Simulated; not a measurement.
# BaTe: biaxial against axial strain

The task, for BaTe: map the energy over biaxial and axial strain.

Program: an electronic-structure code. Level of theory: DFT LDA, scalar-relativistic, plane waves, PAW. These are calculated values, not measurements.

## 1. The structure to begin with

Symmetry: Fm-3m, No. 225, cubic system. Conventional cell: a = 6.820 Å, b = 6.820 Å, c = 6.820 Å, α = 90.00°, β = 90.00°, γ = 90.00°. Ba (site symmetry m-3m) is surrounded by 6 Te at 3.41 Å. Te (site symmetry m-3m) has 6 Ba at 3.41 Å as nearest neighbours.

Structure file:

```
CELL_PARAMETERS angstrom
0.00000 3.41000 3.41000
3.41000 0.00000 3.41000
3.41000 3.41000 0.00000
ATOMIC_POSITIONS crystal
Ba 0.00000 0.00000 0.00000
Te 0.50000 0.50000 0.50000
```

No relaxation comes first: the listed cell is the starting point.

## 2. The reference cell

Reference values: F = -12610.4048 eV; pressure 0.75 GPa; largest force 0.000 eV/Å; gap on the mesh 1.31 eV. It was computed beforehand with the settings of the runs below.

## 3. Next: biaxial against axial strain

The cell is strained by p along both x and y and by q along z, with fractional coordinates fixed.

## 4. Point p = -0.030, q = -0.030

input.yaml

```yaml
crystal:
  lattice:
    - [0.0, 3.3077, 3.3077]
    - [3.3077, 0.0, 3.3077]
    - [3.3077, 3.3077, 0.0]
  atoms:
    - { symbol: Ba, position: [0.0, 0.0, 0.0] }
    - { symbol: Te, position: [0.5, 0.5, 0.5] }
basis:
  ecutwfc: 420
kpoints:
  mp_grid: { grid: [8, 8, 8] }
hamiltonian:
  xc: lda
scf:
  occupations: { method: gaussian, width: 0.05 }
output:
  forces: true
  stress: true
  eigenvalues: true
```

On the command line:

```
$ dft run input.yaml --threads 1 --pin off --max-ram 1228MiB --backend cpu --events-out ev --progress --plain --runs-dir out
```

The log of the run, shortened:

```text
Warning: RAYON_NUM_THREADS=1 ignored (pool sized by the plan → 1); use --threads N
[...]
Pseudopotentials: kind: paw
Pseudopotential: Ba, paw, valence charge 10, recommended cutoff 420 eV (normal), Ba.paw
Pseudopotential: Te, paw, valence charge 16, recommended cutoff 420 eV (normal), Te.paw
Functional definition: SPW92
[...]
Crystal: 2 atoms, lattice volume = 72.378 Å³
Basis set: ecut = 420 eV, 1411 PW (Γ)
Bands: 17, of which v1, the nominal top of the filled ones, is band 13 counted from 1 (12 counted from 0)
Symmetry: 48 space group operations
Space group: Fm-3m (ITA 225), of the structure as read, at distance tolerance 4.2e-5 Å
k-points: 29 of 512
[...]
SCF iter   1: F=—  HF=-12610.289147 eV  |F-HF|=—  |Δ(HF+E_count)|=         —  Δρ=3.77e-3  dr2=4.98e-3  ethr=1.77e-3  ⟨swp⟩=9.0  Hψ=3300  notcnv=0
[...]
SCF iter   6: F=-12610.287036 eV  HF=-12610.287036 eV  |F-HF|=1.49e-8  |Δ(HF+E_count)|=   5.36e-8  Δρ=3.61e-6  dr2=1.53e-8  ethr=3.85e-10  ⟨swp⟩=6.1  Hψ=2534  notcnv=0
[...]
SCF converged after 6 iterations
Free energy (F): -12610.287036 eV
[...]
E sigma→0 (E₀):  -12610.287036 eV
Fermi energy:    8.575295 eV
[...]
--- Forces (eV/Å), atoms counted from 1 ---
  atom   1  Ba    -0.00000000     0.00000000    -0.00000000
  atom   2  Te     0.00000000     0.00000000     0.00000000
[...]
--- Stress (GPa, compression-positive) ---
        5.037482       0.000000       0.000000
        0.000000       5.037482      -0.000000
       -0.000000       0.000000       5.037482
  P = ⅓ Tr σ = 5.0375 GPa (50.375 kbar)
--- Band table (eV; the first three rows and the last of 29) ---
  k-point 0: bands = ["-26.9489", "-26.9489", "-26.9334", "-26.9334", "-26.9334", "-18.4902", "-3.6310", "-3.6310", "-3.6310", "-1.9403", "8.0364", "8.0364", "8.0364", "10.8199", "10.8199", "10.8199", "11.5347"]
[...]
```

It took 1.8 s on 1 thread of an x86-64 CPU, shared host; peak memory 0.44 GiB.

## 5. At p = -0.030, q = 0.000

Edit input.yaml of step 4 so:

```diff
@@ -2,4 +2,4 @@
   lattice:
-    - [0.0, 3.3077, 3.3077]
-    - [3.3077, 0.0, 3.3077]
+    - [0.0, 3.3077, 3.41]
+    - [3.3077, 0.0, 3.41]
     - [3.3077, 3.3077, 0.0]
```

On the command line:

```
$ dft run input.yaml --threads 1 --pin off --max-ram 1228MiB --backend cpu --events-out ev --progress --plain --runs-dir out
```

The log of the run, shortened:

```text
Warning: RAYON_NUM_THREADS=1 ignored (pool sized by the plan → 1); use --threads N
[...]
[... 4 set-up lines as earlier in the session ...]
[...]
Crystal: 2 atoms, lattice volume = 74.617 Å³
Basis set: ecut = 420 eV, 1443 PW (Γ)
Bands: 17, of which v1, the nominal top of the filled ones, is band 13 counted from 1 (12 counted from 0)
Symmetry: 16 space group operations
Space group: I4/mmm (ITA 139), of the structure as read, at distance tolerance 4.2e-5 Å
k-points: 59 of 512
[...]
SCF iter   1: F=—  HF=-12610.332143 eV  |F-HF|=—  |Δ(HF+E_count)|=         —  Δρ=3.75e-3  dr2=5.46e-3  ethr=1.77e-3  ⟨swp⟩=9.5  Hψ=6651  notcnv=0
[...]
SCF iter   6: F=-12610.329945 eV  HF=-12610.329945 eV  |F-HF|=1.08e-8  |Δ(HF+E_count)|=   6.88e-8  Δρ=3.48e-6  dr2=1.01e-8  ethr=3.85e-10  ⟨swp⟩=6.1  Hψ=5118  notcnv=0
[...]
SCF converged after 6 iterations
Free energy (F): -12610.329945 eV
[...]
E sigma→0 (E₀):  -12610.329945 eV
Fermi energy:    8.266895 eV
[...]
--- Forces (eV/Å), atoms counted from 1 ---
  atom   1  Ba    -0.00000000    -0.00000000     0.00000000
  atom   2  Te     0.00000000     0.00000000     0.00000000
[...]
--- Stress (GPa, compression-positive) ---
        4.647587       0.000000       0.000000
        0.000000       4.647587       0.000000
        0.000000       0.000000       1.334341
  P = ⅓ Tr σ = 3.5432 GPa (35.432 kbar)
--- Band table (eV; the first three rows and the last of 59) ---
  k-point 0: bands = ["-27.2924", "-27.2883", "-27.2777", "-27.2777", "-27.2728", "-18.9247", "-4.0688", "-4.0688", "-4.0408", "-2.2392", "7.5864", "7.7082", "7.7082", "10.3383", "10.5533", "10.5533", "10.8548"]
[...]
```

Run time: 3.2 s. Hardware: 1 thread of an x86-64 CPU, shared host; peak memory 0.47 GiB.

## 6. p = -0.030, q = 0.030

Edit input.yaml of step 5 so:

```diff
@@ -2,4 +2,4 @@
   lattice:
-    - [0.0, 3.3077, 3.41]
-    - [3.3077, 0.0, 3.41]
+    - [0.0, 3.3077, 3.5123]
+    - [3.3077, 0.0, 3.5123]
     - [3.3077, 3.3077, 0.0]
```

On the command line:

```
$ dft run input.yaml --threads 1 --pin off --max-ram 1228MiB --backend cpu --events-out ev --progress --plain --runs-dir out
```

The log of the run, shortened:

```text
Warning: RAYON_NUM_THREADS=1 ignored (pool sized by the plan → 1); use --threads N
[...]
[... 4 set-up lines as earlier in the session ...]
[...]
Crystal: 2 atoms, lattice volume = 76.855 Å³
Basis set: ecut = 420 eV, 1499 PW (Γ)
Bands: 17, of which v1, the nominal top of the filled ones, is band 13 counted from 1 (12 counted from 0)
[... 1 set-up line as earlier in the session ...]
Space group: I4/mmm (ITA 139), of the structure as read, at distance tolerance 4.3e-5 Å
k-points: 59 of 512
[...]
SCF iter   1: F=—  HF=-12610.331893 eV  |F-HF|=—  |Δ(HF+E_count)|=         —  Δρ=3.74e-3  dr2=5.75e-3  ethr=1.77e-3  ⟨swp⟩=9.5  Hψ=6690  notcnv=0
[...]
SCF iter   6: F=-12610.329800 eV  HF=-12610.329800 eV  |F-HF|=3.90e-9  |Δ(HF+E_count)|=   3.58e-8  Δρ=2.44e-6  dr2=5.32e-9  ethr=3.60e-10  ⟨swp⟩=3.7  Hψ=5280  notcnv=0
[...]
SCF converged after 6 iterations
Free energy (F): -12610.329800 eV
[...]
E sigma→0 (E₀):  -12610.329800 eV
Fermi energy:    7.974782 eV
[...]
--- Forces (eV/Å), atoms counted from 1 ---
  atom   1  Ba    -0.00000000     0.00000000     0.00000000
  atom   2  Te     0.00000000     0.00000000    -0.00000000
[...]
--- Stress (GPa, compression-positive) ---
        4.271643       0.000000       0.000000
        0.000000       4.271643       0.000000
        0.000000       0.000000      -1.188560
  P = ⅓ Tr σ = 2.4516 GPa (24.516 kbar)
--- Band table (eV; the first three rows and the last of 59) ---
  k-point 0: bands = ["-27.6180", "-27.6091", "-27.6035", "-27.6035", "-27.5935", "-19.3338", "-4.4784", "-4.4784", "-4.4392", "-2.5236", "7.1871", "7.3930", "7.3930", "9.8908", "10.1978", "10.3029", "10.3029"]
[...]
```

Wall time 3.7 s (1 thread of an x86-64 CPU, shared host); peak memory 0.48 GiB.

## 7. At p = 0.000, q = -0.030

Edit input.yaml of step 6 so:

```diff
@@ -2,5 +2,5 @@
   lattice:
-    - [0.0, 3.3077, 3.5123]
-    - [3.3077, 0.0, 3.5123]
-    - [3.3077, 3.3077, 0.0]
+    - [0.0, 3.41, 3.3077]
+    - [3.41, 0.0, 3.3077]
+    - [3.41, 3.41, 0.0]
   atoms:
```

On the command line:

```
$ dft run input.yaml --threads 1 --pin off --max-ram 1228MiB --backend cpu --events-out ev --progress --plain --runs-dir out
```

The log of the run, shortened:

```text
Warning: RAYON_NUM_THREADS=1 ignored (pool sized by the plan → 1); use --threads N
[...]
[... 4 set-up lines as earlier in the session ...]
[...]
Crystal: 2 atoms, lattice volume = 76.925 Å³
Basis set: ecut = 420 eV, 1455 PW (Γ)
Bands: 17, of which v1, the nominal top of the filled ones, is band 13 counted from 1 (12 counted from 0)
[... 2 set-up lines as earlier in the session ...]
k-points: 59 of 512
[...]
SCF iter   1: F=—  HF=-12610.371488 eV  |F-HF|=—  |Δ(HF+E_count)|=         —  Δρ=3.73e-3  dr2=5.76e-3  ethr=1.77e-3  ⟨swp⟩=9.5  Hψ=6631  notcnv=0
[...]
SCF iter   6: F=-12610.369314 eV  HF=-12610.369314 eV  |F-HF|=1.57e-8  |Δ(HF+E_count)|=   8.20e-8  Δρ=3.80e-6  dr2=1.43e-8  ethr=3.85e-10  ⟨swp⟩=6.2  Hψ=5232  notcnv=0
[...]
SCF converged after 6 iterations
Free energy (F): -12610.369314 eV
[...]
E sigma→0 (E₀):  -12610.369314 eV
Fermi energy:    7.964457 eV
[...]
--- Forces (eV/Å), atoms counted from 1 ---
  atom   1  Ba    -0.00000000    -0.00000000    -0.00000000
  atom   2  Te     0.00000000     0.00000000     0.00000000
[...]
--- Stress (GPa, compression-positive) ---
        1.042641       0.000000       0.000000
        0.000000       1.042641      -0.000000
        0.000000       0.000000       4.255438
  P = ⅓ Tr σ = 2.1136 GPa (21.136 kbar)
--- Band table (eV; the first three rows and the last of 59) ---
  k-point 0: bands = ["-27.6241", "-27.6199", "-27.6123", "-27.6072", "-27.6072", "-19.3536", "-4.5000", "-4.4702", "-4.4702", "-2.5265", "7.2679", "7.2679", "7.3893", "10.0797", "10.0797", "10.2880", "10.4167"]
[...]
```

Run time: 3.6 s. Hardware: 1 thread of an x86-64 CPU, shared host; peak memory 0.47 GiB.

## 8. At p = 0.000, q = 0.030

Edit input.yaml of step 7 so:

```diff
@@ -2,4 +2,4 @@
   lattice:
-    - [0.0, 3.41, 3.3077]
-    - [3.41, 0.0, 3.3077]
+    - [0.0, 3.41, 3.5123]
+    - [3.41, 0.0, 3.5123]
     - [3.41, 3.41, 0.0]
```

On the command line:

```
$ dft run input.yaml --threads 1 --pin off --max-ram 1228MiB --backend cpu --events-out ev --progress --plain --runs-dir out
```

The log of the run, shortened:

```text
[...]
SCF converged after 6 iterations
Free energy (F): -12610.397047 eV
[...]
E sigma→0 (E₀):  -12610.397047 eV
Fermi energy:    7.337527 eV
[...]
--- Forces (eV/Å), atoms counted from 1 ---
  atom   1  Ba     0.00000000     0.00000000     0.00000000
  atom   2  Te     0.00000000    -0.00000000    -0.00000000
[...]
--- Stress (GPa, compression-positive) ---
        0.460403       0.000000      -0.000000
        0.000000       0.460403      -0.000000
       -0.000000      -0.000000      -1.634340
  P = ⅓ Tr σ = -0.2378 GPa (-2.378 kbar)
--- Band table (eV; the first three rows and the last of 59) ---
  k-point 0: bands = ["-28.2512", "-28.2463", "-28.2395", "-28.2395", "-28.2343", "-20.1764", "-5.2898", "-5.2898", "-5.2766", "-3.0650", "6.5785", "6.6617", "6.6617", "9.3893", "9.5073", "9.5802", "9.5802"]
[...]
```

Wall time 3.7 s (1 thread of an x86-64 CPU, shared host); peak memory 0.48 GiB.

## 9. At p = 0.030, q = -0.030

Edit input.yaml of step 8 so:

```diff
@@ -2,5 +2,5 @@
   lattice:
-    - [0.0, 3.41, 3.5123]
-    - [3.41, 0.0, 3.5123]
-    - [3.41, 3.41, 0.0]
+    - [0.0, 3.5123, 3.3077]
+    - [3.5123, 0.0, 3.3077]
+    - [3.5123, 3.5123, 0.0]
   atoms:
```

On the command line:

```
$ dft run input.yaml --threads 1 --pin off --max-ram 1228MiB --backend cpu --events-out ev --progress --plain --runs-dir out
```

The log of the run, shortened:

```text
[...]
SCF converged after 6 iterations
Free energy (F): -12610.357944 eV
[...]
E sigma→0 (E₀):  -12610.357944 eV
Fermi energy:    7.396839 eV
[...]
--- Forces (eV/Å), atoms counted from 1 ---
  atom   1  Ba    -0.00000000     0.00000000    -0.00000000
  atom   2  Te     0.00000000     0.00000000    -0.00000000
[...]
--- Stress (GPa, compression-positive) ---
       -1.620922       0.000000       0.000000
        0.000000      -1.620922       0.000000
        0.000000       0.000000       3.499373
  P = ⅓ Tr σ = 0.0858 GPa (0.858 kbar)
--- Band table (eV; the first three rows and the last of 59) ---
  k-point 0: bands = ["-28.2451", "-28.2360", "-28.2356", "-28.2255", "-28.2255", "-20.1558", "-5.3007", "-5.2553", "-5.2553", "-3.0632", "6.5824", "6.5824", "6.7851", "9.4000", "9.4042", "9.4042", "9.7904"]
[...]
```

Wall time 3.8 s (1 thread of an x86-64 CPU, shared host); peak memory 0.46 GiB.

(Continued in part 2 of 2.)
